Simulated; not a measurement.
# C₇H₇ radical: single points with varied inputs

How do the results and run time of C₇H₇ radical respond when the settings are drawn wide?

Computed with an electronic-structure code, Gaussian basis. Level: the settings change from run to run.

**1. The geometry**

The structure was relaxed beforehand with PBE0-D4 in a triple-zeta def2 set.

SMILES `[CH2]c1ccccc1`, 14 atoms, charge 0, spin multiplicity 2.

Atoms are counted from 1 here; the program's logs count them from 0.

Bond lengths: C1–C2 1.400 Å, C1–H8 1.082 Å, C1–H9 1.082 Å, C2–C3 1.416 Å, C2–C7 1.416 Å, C3–C4 1.377 Å, C3–H10 1.085 Å, C4–C5 1.393 Å, C4–H11 1.084 Å, C5–C6 1.393 Å, C5–H12 1.084 Å, C6–C7 1.377 Å, C6–H13 1.084 Å, C7–H14 1.085 Å. Angles: C2–C1–H8 121.0°, C2–C1–H9 121.0°, H8–C1–H9 118.0°, C1–C2–C3 121.3°, C1–C2–C7 121.3°, C3–C2–C7 117.4°, C2–C3–C4 121.1°, C2–C3–H10 118.7°, C4–C3–H10 120.2°, C3–C4–C5 120.4°, C3–C4–H11 119.7°, C5–C4–H11 119.8°, C4–C5–C6 119.6°, C4–C5–H12 120.2°, C6–C5–H12 120.2°, C5–C6–C7 120.4°, C5–C6–H13 119.8°, C7–C6–H13 119.7° and more.

**2. PBE0-DH/6-31++G****

Options: atoms shaken by 0.15 Å, the search for lower states set to full.

The input, in.yaml:

```yaml
crystal:
  periodic: [false, false, false]
  atoms:
    - {symbol: C, position_ang: [-0.010711, -1.673824, 1.866651]}
    - {symbol: C, position_ang: [0.167006, -0.468191, 0.687497]}
    - {symbol: C, position_ang: [0.921053, -0.855434, -0.407587]}
    - {symbol: C, position_ang: [0.914061, 0.075352, -1.451980]}
    - {symbol: C, position_ang: [0.043995, 1.338919, -1.459502]}
    - {symbol: C, position_ang: [-0.472753, 1.675585, -0.381125]}
    - {symbol: C, position_ang: [-0.602288, 0.237952, 0.602657]}
    - {symbol: H, position_ang: [-0.319571, -1.132368, 2.345770]}
    - {symbol: H, position_ang: [0.673439, -2.327696, 1.872187]}
    - {symbol: H, position_ang: [1.296766, -1.733587, -0.477351]}
    - {symbol: H, position_ang: [1.592016, -0.459492, -2.279346]}
    - {symbol: H, position_ang: [0.327273, 1.776236, -2.179941]}
    - {symbol: H, position_ang: [-1.396219, 2.112003, -0.385933]}
    - {symbol: H, position_ang: [-1.131892, 1.098333, 1.500237]}
basis:
  gaussian: {orbitals: "6-31++G**"}
magnetization: {spin_polarized: true, initial_magnetization: 1}
hamiltonian: {xc: {name: PBE0-DH}}
scf: {lower_state_search: full}
output: {forces: true}
```

Run with:

```bash
> dft run in.yaml --threads 2 --pin off --events-out ev --progress --plain --max-ram 32768MiB --backend cpu
```

Output:

```text
Functional definition: PBE0-DH
  name "PBE0-DH"
  cite "Brémond & Adamo, J. Chem. Phys. 135, 024106 (2011) doi:10.1063/1.3604569"
  cite "Perdew, Burke & Ernzerhof, Phys. Rev. Lett. 77, 3865 (1996) doi:10.1103/PhysRevLett.77.3865"
  parameter a = 1/2
  parameter c = 1/8
  exchange = (1 - a)*pbe_x + a*exact_x
  correlation = (1 - c)*pbe_c + c*(mp2_os + mp2_ss)
1568 factors; integrals over basis functions are off by at most 9.4e-4 eV
mean field evaluation 1: about -7330.4332 eV, gradient 4.8e1 eV
mean field evaluation 2: about -7330.6045 eV, gradient 4.7e1 eV
mean field evaluation 4: about -7341.4581 eV, gradient 9.6e0 eV
mean field evaluation 8: about -7341.9503 eV, gradient 3.5e-1 eV
mean field evaluation 16: about -7341.9531 eV, gradient 2.0e-2 eV
mean field evaluation 32: about -7341.9531 eV, gradient 1.7e-5 eV
mean field evaluation 64: about -7341.9531 eV, gradient 4.7e-3 eV
mean field evaluation 96: about -7341.9333 eV, gradient 6.0e-1 eV
mean field evaluation 128: about -7267.5566 eV, gradient 8.6e1 eV
mean field evaluation 160: about -7341.9531 eV, gradient 1.8e-5 eV
mean field -7341.95310204 eV, -269.8117999454 hartree, gradient 7.5e-6 eV, S^2 0.766716; 5 other end points of the search recorded, 0 dependent functions left out
7 core orbitals not correlated: weight in the atoms' cores, before any rotation towards them, 1.000 or more for the frozen orbitals, at most 0.000 for the correlated occupied ones
reference -7341.95315012 eV, -269.8118017125 hartree; 18, 17 occupied and 150, 151 virtual orbitals, 1568 factors
second order -31.53845425 eV of doubles, -0.00000000 eV of singles
the calculation of the forces begins
Total energy: -7345.89545691 eV, -269.9566788145 hartree
Atom 0 at    -0.010711    -1.673824     1.866651 Å, force     6.619249    -9.046357   -19.789298 eV/Å
Atom 1 at     0.167006    -0.468191     0.687497 Å, force    25.693642   -32.019620     5.473618 eV/Å
Atom 2 at     0.921053    -0.855434    -0.407587 Å, force    -1.653404     8.093937    -3.076469 eV/Å
Atom 3 at     0.914061     0.075352    -1.451980 Å, force     1.387309    -3.464936    -0.327732 eV/Å
Atom 4 at     0.043995     1.338919    -1.459502 Å, force     4.857061   -10.053519     3.012157 eV/Å
Atom 5 at    -0.472753     1.675585    -0.381125 Å, force    -3.881757    -5.324013     6.230820 eV/Å
Atom 6 at    -0.602288     0.237952     0.602657 Å, force   -29.241708    37.846557     0.097068 eV/Å
Atom 7 at    -0.319571    -1.132368     2.345770 Å, force   -11.138028    16.861998    18.818948 eV/Å
Atom 8 at     0.673439    -2.327696     1.872187 Å, force     4.876461    -5.183050     0.641217 eV/Å
Atom 9 at     1.296766    -1.733587    -0.477351 Å, force     3.068620    -5.729904    -0.528327 eV/Å
Atom 10 at     1.592016    -0.459492    -2.279346 Å, force    -1.894030     2.502570     0.933859 eV/Å
Atom 11 at     0.327273     1.776236    -2.179941 Å, force     2.465966     7.147973   -10.598703 eV/Å
Atom 12 at    -1.396219     2.112003    -0.385933 Å, force    -1.852987     2.598987     0.733905 eV/Å
Atom 13 at    -1.131892     1.098333     1.500237 Å, force     0.693606    -4.230624    -1.621065 eV/Å
Dipole moment:     0.116735    -0.037435    -0.134180 e Å
```

Run time: 73 s. Hardware: 2 threads of AMD EPYC 7R13, shared host; peak memory 1 GiB.

Largest force 47.827 eV/Å, dipole 0.87 D, ⟨S²⟩ 0.767.

**3. revPBE0/def2-TZVP**

Options: multiplicity 4, a grid of angular degree 23, finite nuclei.

The input, in.yaml:

```yaml
crystal:
  periodic: [false, false, false]
  atoms:
    - {symbol: C, position_ang: [-0.002145, -1.388164, 1.851363]}
    - {symbol: C, position_ang: [-0.000886, -0.548339, 0.731274]}
    - {symbol: C, position_ang: [0.765999, -0.856428, -0.418920]}
    - {symbol: C, position_ang: [0.763686, -0.026731, -1.518043]}
    - {symbol: C, position_ang: [0.001810, 1.139959, -1.520281]}
    - {symbol: C, position_ang: [-0.761463, 1.465555, -0.400895]}
    - {symbol: C, position_ang: [-0.766406, 0.642957, 0.703542]}
    - {symbol: H, position_ang: [-0.590340, -1.147339, 2.727613]}
    - {symbol: H, position_ang: [0.585073, -2.297407, 1.866608]}
    - {symbol: H, position_ang: [1.360722, -1.763644, -0.421779]}
    - {symbol: H, position_ang: [1.358876, -0.283536, -2.387195]}
    - {symbol: H, position_ang: [0.002894, 1.790004, -2.387130]}
    - {symbol: H, position_ang: [-1.355652, 2.372507, -0.398844]}
    - {symbol: H, position_ang: [-1.362178, 0.900587, 1.572696]}
basis:
  gaussian: {orbitals: def2-TZVP, final_grid: {core_spheres: 8, valence_spheres: 7, degree: 23}, nuclear_model: gaussian}
magnetization: {spin_polarized: true, initial_magnetization: 3}
hamiltonian: {xc: {name: revPBE0}}
output: {forces: true}
```

The command is unchanged.

Output:

```text
Functional definition: revPBE0
  name "revPBE0"
  cite "Zhang & Yang, Phys. Rev. Lett. 80, 890 (1998) doi:10.1103/PhysRevLett.80.890"
  cite "Adamo & Barone, J. Chem. Phys. 110, 6158 (1999) doi:10.1063/1.478522"
  cite "Perdew, Burke & Ernzerhof, Phys. Rev. Lett. 77, 3865 (1996) doi:10.1103/PhysRevLett.77.3865"
  parameter a = 0.25
  parameter kappa = 1.245
  parameter beta = 0.06672455060314922
  exchange = (1 - a)*pbe_x(kappa = kappa, mu = beta*pi^2/3) + a*exact_x
  correlation = pbe_c(beta = beta)
1568 factors; their error is unknown
mean field evaluation 1: about -7357.4087 eV, gradient 4.4e1 eV
mean field evaluation 2: about -7355.1241 eV, gradient 4.8e1 eV
mean field evaluation 4: about -7367.0729 eV, gradient 3.6e0 eV
mean field evaluation 8: about -7367.1527 eV, gradient 3.2e-1 eV
mean field evaluation 16: about -7367.1408 eV, gradient 7.6e-3 eV
mean field evaluation 32: about -7367.1231 eV, gradient 1.0e0 eV
mean field -7367.14080792 eV, -270.7374310635 hartree, gradient 2.0e-5 eV, S^2 3.807004; 2 other end points of the search recorded, 0 dependent functions left out
the calculation of the forces begins
reference -7367.14084654 eV, -270.7374324830 hartree; 26, 23 occupied and 233, 236 virtual orbitals, 1568 factors
Total energy: -7367.14084654 eV, -270.7374324830 hartree
Atom 0 at    -0.002145    -1.388164     1.851363 Å, force     0.000129     0.130762    -0.174357 eV/Å
Atom 1 at    -0.000886    -0.548339     0.731274 Å, force    -0.000444    -0.336785     0.449215 eV/Å
Atom 2 at     0.765999    -0.856428    -0.418920 Å, force     0.133994    -3.249814     4.050774 eV/Å
Atom 3 at     0.763686    -0.026731    -1.518043 Å, force    -0.118978     3.369986    -4.241263 eV/Å
Atom 4 at     0.001810     1.139959    -1.520281 Å, force    -0.000090    -0.068147     0.090847 eV/Å
Atom 5 at    -0.761463     1.465555    -0.400895 Å, force     0.129353     3.127037    -4.423181 eV/Å
Atom 6 at    -0.766406     0.642957     0.703542 Å, force    -0.144021    -2.977820     4.254459 eV/Å
Atom 7 at    -0.590340    -1.147339     2.727613 Å, force    -0.008690    -0.001406     0.019488 eV/Å
Atom 8 at     0.585073    -2.297407     1.866608 Å, force     0.008648    -0.018414     0.006857 eV/Å
Atom 9 at     1.360722    -1.763644    -0.421779 Å, force    -0.033977     0.007852     0.058785 eV/Å
Atom 10 at     1.358876    -0.283536    -2.387195 Å, force    -0.033538     0.070198    -0.025070 eV/Å
Atom 11 at     0.002894     1.790004    -2.387130 Å, force    -0.000095     0.000826    -0.001232 eV/Å
Atom 12 at    -1.355652     2.372507    -0.398844 Å, force     0.033724     0.004378    -0.074332 eV/Å
Atom 13 at    -1.362178     0.900587     1.572696 Å, force     0.033985    -0.058652     0.009009 eV/Å
Dipole moment:     0.000029     0.012802    -0.017059 e Å
```

Wall time 19 s (2 threads of AMD EPYC 7R13, shared host); peak memory 0.93 GiB.

Largest force 5.418 eV/Å, dipole 0.10 D, ⟨S²⟩ 3.807.

**4. BLYP/def2-TZVP**

Set apart from the defaults: charge -1, multiplicity 1.

Edit in.yaml of step 3 so:

```diff
@@ -18,5 +18,5 @@
 basis:
-  gaussian: {orbitals: def2-TZVP, final_grid: {core_spheres: 8, valence_spheres: 7, degree: 23}, nuclear_model: gaussian}
-magnetization: {spin_polarized: true, initial_magnetization: 3}
-hamiltonian: {xc: {name: revPBE0}}
+  gaussian: {orbitals: def2-TZVP}
+total_charge: -1
+hamiltonian: {xc: {name: BLYP}}
 output: {forces: true}
```

Same command.

Output:

```text
Functional definition: BLYP
  name "BLYP"
  cite "Becke, Phys. Rev. A 38, 3098 (1988) doi:10.1103/PhysRevA.38.3098"
  cite "Lee, Yang & Parr, Phys. Rev. B 37, 785 (1988) doi:10.1103/PhysRevB.37.785"
  parameter beta = 0.0042
  parameter a = 0.04918
  parameter b = 0.132
  parameter c = 0.2533
  parameter d = 0.349
  exchange = b88_x(beta = beta)
  correlation = lyp_c(a = a, b = b, c = c, d = d)
1568 factors; their error is unknown
mean field evaluation 1: about -7356.2476 eV, gradient 7.8e1 eV
mean field evaluation 2: about -7300.0193 eV, gradient 1.4e2 eV
mean field evaluation 4: about -7369.5477 eV, gradient 2.9e1 eV
mean field evaluation 8: about -7371.8126 eV, gradient 7.0e-1 eV
mean field evaluation 16: about -7371.7544 eV, gradient 1.2e-2 eV
mean field -7371.75435970 eV, -270.9069759644 hartree, gradient 1.7e-5 eV, S^2 0.000000; 0 other end points of the search recorded, 0 dependent functions left out
the calculation of the forces begins
reference -7371.75476193 eV, -270.9069907459 hartree; 25, 25 occupied and 234, 234 virtual orbitals, 1568 factors
Total energy: -7371.75476193 eV, -270.9069907459 hartree
Atom 0 at    -0.002145    -1.388164     1.851363 Å, force    -0.000053     0.027005    -0.036003 eV/Å
Atom 1 at    -0.000886    -0.548339     0.731274 Å, force    -0.001822    -1.293250     1.724954 eV/Å
Atom 2 at     0.765999    -0.856428    -0.418920 Å, force     0.426829    -0.065261    -0.781796 eV/Å
Atom 3 at     0.763686    -0.026731    -1.518043 Å, force     0.201278    -0.317227     0.012855 eV/Å
Atom 4 at     0.001810     1.139959    -1.520281 Å, force     0.001188     0.790724    -1.054635 eV/Å
Atom 5 at    -0.761463     1.465555    -0.400895 Å, force    -0.201536     0.076966     0.307857 eV/Å
Atom 6 at    -0.766406     0.642957     0.703542 Å, force    -0.425920     0.769071    -0.157103 eV/Å
Atom 7 at    -0.590340    -1.147339     2.727613 Å, force    -0.129598     0.014863     0.243848 eV/Å
Atom 8 at     0.585073    -2.297407     1.866608 Å, force     0.129264    -0.238460     0.054295 eV/Å
Atom 9 at     1.360722    -1.763644    -0.421779 Å, force     0.149451    -0.235518     0.009258 eV/Å
Atom 10 at     1.358876    -0.283536    -2.387195 Å, force     0.190777    -0.073302    -0.290435 eV/Å
Atom 11 at     0.002894     1.790004    -2.387130 Å, force     0.000229     0.187569    -0.250241 eV/Å
Atom 12 at    -1.355652     2.372507    -0.398844 Å, force    -0.190337     0.299588    -0.011276 eV/Å
Atom 13 at    -1.362178     0.900587     1.572696 Å, force    -0.149749     0.057232     0.228422 eV/Å
Dipole moment:     0.000515     0.325783    -0.434477 e Å
```

It took 6.5 s on 2 threads of AMD EPYC 7R13, shared host; peak memory 0.35 GiB.

Largest force 2.156 eV/Å.

**5. r2SCAN0/cc-pVTZ**

Set apart from the defaults: density fitting with def2-universal-jkfit, D4 dispersion.

Edit in.yaml of step 4 so:

```diff
@@ -18,5 +18,5 @@
 basis:
-  gaussian: {orbitals: def2-TZVP}
-total_charge: -1
-hamiltonian: {xc: {name: BLYP}}
+  gaussian: {orbitals: cc-pVTZ, fitting: {mean_field: def2-universal-jkfit}}
+magnetization: {spin_polarized: true, initial_magnetization: 1}
+hamiltonian: {xc: {name: r2SCAN0}, dispersion: d4}
 output: {forces: true}
```

Run with:

```bash
> dft run in.yaml --threads 2 --pin off --events-out ev --progress --plain --max-ram 32768MiB --backend cuda --devices 0, --max-vram 18GiB
```

Output:

```text
Functional definition: r2SCAN0
  name "r2SCAN0"
  cite "Bursch, Neugebauer, Ehlert & Grimme, J. Chem. Phys. 156, 134105 (2022) doi:10.1063/5.0086040"
  cite "Furness, Kaplan, Ning, Perdew & Sun, J. Phys. Chem. Lett. 11, 8208 (2020) doi:10.1021/acs.jpclett.0c02405"
  cite "Furness, Kaplan, Ning, Perdew & Sun, J. Phys. Chem. Lett. 11, 9248 (2020) doi:10.1021/acs.jpclett.0c03077"
  parent r2scan
  parameter a = 0.25
  parameter k0 = 0.174
  parameter k1 = 0.065
  parameter a1 = 4.9479
  exchange = (1 - a)*r2scan_x(k0 = k0, k1 = k1, a1 = a1) + a*exact_x
  correlation = r2scan_c
651 factors; integrals over basis functions are off by at most 9.4e-1 eV
mean field evaluation 1: about -7361.1646 eV, gradient 4.0e1 eV
mean field evaluation 2: about -7361.4664 eV, gradient 4.0e1 eV
mean field evaluation 4: about -7369.3156 eV, gradient 2.4e0 eV
mean field evaluation 8: about -7369.3756 eV, gradient 2.1e-1 eV
mean field evaluation 16: about -7369.3811 eV, gradient 8.7e-4 eV
mean field -7369.38106686 eV, -270.8197590611 hartree, gradient 6.6e-5 eV, S^2 0.854769; 0 other end points of the search recorded, 0 dependent functions left out
the calculation of the forces begins
reference -7369.38107764 eV, -270.8197594573 hartree; 25, 24 occupied and 283, 284 virtual orbitals, 651 factors
Total energy: -7369.48917636 eV, -270.8237320122 hartree
Atom 0 at    -0.002145    -1.388164     1.851363 Å, force    -0.000146    -0.055103     0.073531 eV/Å
Atom 1 at    -0.000886    -0.548339     0.731274 Å, force     0.000140     0.016194    -0.021518 eV/Å
Atom 2 at     0.765999    -0.856428    -0.418920 Å, force     0.035851    -0.050935    -0.005301 eV/Å
Atom 3 at     0.763686    -0.026731    -1.518043 Å, force     0.032742    -0.017435    -0.043212 eV/Å
Atom 4 at     0.001810     1.139959    -1.520281 Å, force     0.000006     0.033629    -0.044979 eV/Å
Atom 5 at    -0.761463     1.465555    -0.400895 Å, force    -0.032621     0.046569     0.004635 eV/Å
Atom 6 at    -0.766406     0.642957     0.703542 Å, force    -0.035982     0.019319     0.047368 eV/Å
Atom 7 at    -0.590340    -1.147339     2.727613 Å, force     0.102015    -0.036345    -0.159251 eV/Å
Atom 8 at     0.585073    -2.297407     1.866608 Å, force    -0.101841     0.163072    -0.009857 eV/Å
Atom 9 at     1.360722    -1.763644    -0.421779 Å, force    -0.102746     0.155671     0.001897 eV/Å
Atom 10 at     1.358876    -0.283536    -2.387195 Å, force    -0.104287     0.044950     0.152518 eV/Å
Atom 11 at     0.002894     1.790004    -2.387130 Å, force    -0.000284    -0.114925     0.153131 eV/Å
Atom 12 at    -1.355652     2.372507    -0.398844 Å, force     0.104211    -0.159074    -0.000207 eV/Å
Atom 13 at    -1.362178     0.900587     1.572696 Å, force     0.102941    -0.045587    -0.148756 eV/Å
Dipole moment:     0.000019     0.006534    -0.008698 e Å
```

It took 11 s on 1 × H100 (card shared with other runs) with 2 threads of AMD EPYC 7R13, shared host; peak host memory 0.89 GiB.

Largest force 0.193 eV/Å, dipole 0.05 D, ⟨S²⟩ 0.855. The spin excess of 0.10 shows a contaminated determinant.

**6. SVWN5/def2-TZVP**

Edit in.yaml of step 5 so:

```diff
@@ -18,5 +18,5 @@
 basis:
-  gaussian: {orbitals: cc-pVTZ, fitting: {mean_field: def2-universal-jkfit}}
+  gaussian: {orbitals: def2-TZVP}
 magnetization: {spin_polarized: true, initial_magnetization: 1}
-hamiltonian: {xc: {name: r2SCAN0}, dispersion: d4}
+hamiltonian: {xc: {name: SVWN5}}
 output: {forces: true}
```

Run with:

```bash
> dft run in.yaml --threads 2 --pin off --events-out ev --progress --plain --max-ram 32768MiB --backend cpu
```

Output:

```text
Functional definition: SVWN5
  name "SVWN5"
  cite "Dirac, Proc. Camb. Phil. Soc. 26, 376 (1930) doi:10.1017/S0305004100016108"
  cite "Slater, Phys. Rev. 81, 385 (1951) doi:10.1103/PhysRev.81.385"
  cite "Vosko, Wilk & Nusair, Can. J. Phys. 58, 1200 (1980) doi:10.1139/p80-159"
  exchange = slater_x
  correlation = vwn5_c
1568 factors; their error is unknown
mean field evaluation 1: about -7288.2382 eV, gradient 5.9e1 eV
mean field evaluation 2: about -7258.3497 eV, gradient 9.7e1 eV
mean field evaluation 4: about -7305.2103 eV, gradient 1.4e1 eV
mean field evaluation 8: about -7306.2868 eV, gradient 2.6e-1 eV
mean field evaluation 16: about -7306.2279 eV, gradient 8.4e-3 eV
mean field -7306.22790717 eV, -268.4989232492 hartree, gradient 8.1e-5 eV, S^2 0.755594; 0 other end points of the search recorded, 0 dependent functions left out
the calculation of the forces begins
reference -7306.22794735 eV, -268.4989247258 hartree; 25, 24 occupied and 234, 235 virtual orbitals, 1568 factors
Total energy: -7306.22794735 eV, -268.4989247258 hartree
Atom 0 at    -0.002145    -1.388164     1.851363 Å, force     0.000621     0.461122    -0.614965 eV/Å
Atom 1 at    -0.000886    -0.548339     0.731274 Å, force    -0.000240    -0.232381     0.310016 eV/Å
Atom 2 at     0.765999    -0.856428    -0.418920 Å, force    -0.210693     0.381051    -0.078493 eV/Å
Atom 3 at     0.763686    -0.026731    -1.518043 Å, force    -0.228668     0.064994     0.378911 eV/Å
Atom 4 at     0.001810     1.139959    -1.520281 Å, force    -0.000461    -0.246455     0.328527 eV/Å
Atom 5 at    -0.761463     1.465555    -0.400895 Å, force     0.228251    -0.382039     0.044197 eV/Å
Atom 6 at    -0.766406     0.642957     0.703542 Å, force     0.211165    -0.031747    -0.387445 eV/Å
Atom 7 at    -0.590340    -1.147339     2.727613 Å, force    -0.204660     0.104776     0.276909 eV/Å
Atom 8 at     0.585073    -2.297407     1.866608 Å, force     0.204376    -0.295480    -0.022652 eV/Å
Atom 9 at     1.360722    -1.763644    -0.421779 Å, force     0.190002    -0.305646     0.020107 eV/Å
Atom 10 at     1.358876    -0.283536    -2.387195 Å, force     0.190887    -0.082810    -0.278008 eV/Å
Atom 11 at     0.002894     1.790004    -2.387130 Å, force     0.000266     0.207760    -0.277162 eV/Å
Atom 12 at    -1.355652     2.372507    -0.398844 Å, force    -0.190476     0.290322     0.001335 eV/Å
Atom 13 at    -1.362178     0.900587     1.572696 Å, force    -0.190370     0.066532     0.298724 eV/Å
Dipole moment:     0.000053     0.026885    -0.035841 e Å
```

Run time: 6 s. Hardware: 2 threads of AMD EPYC 7R13, shared host; peak memory 0.41 GiB.

Largest force 0.769 eV/Å, dipole 0.22 D, ⟨S²⟩ 0.756.

[end of part 1 of 2]
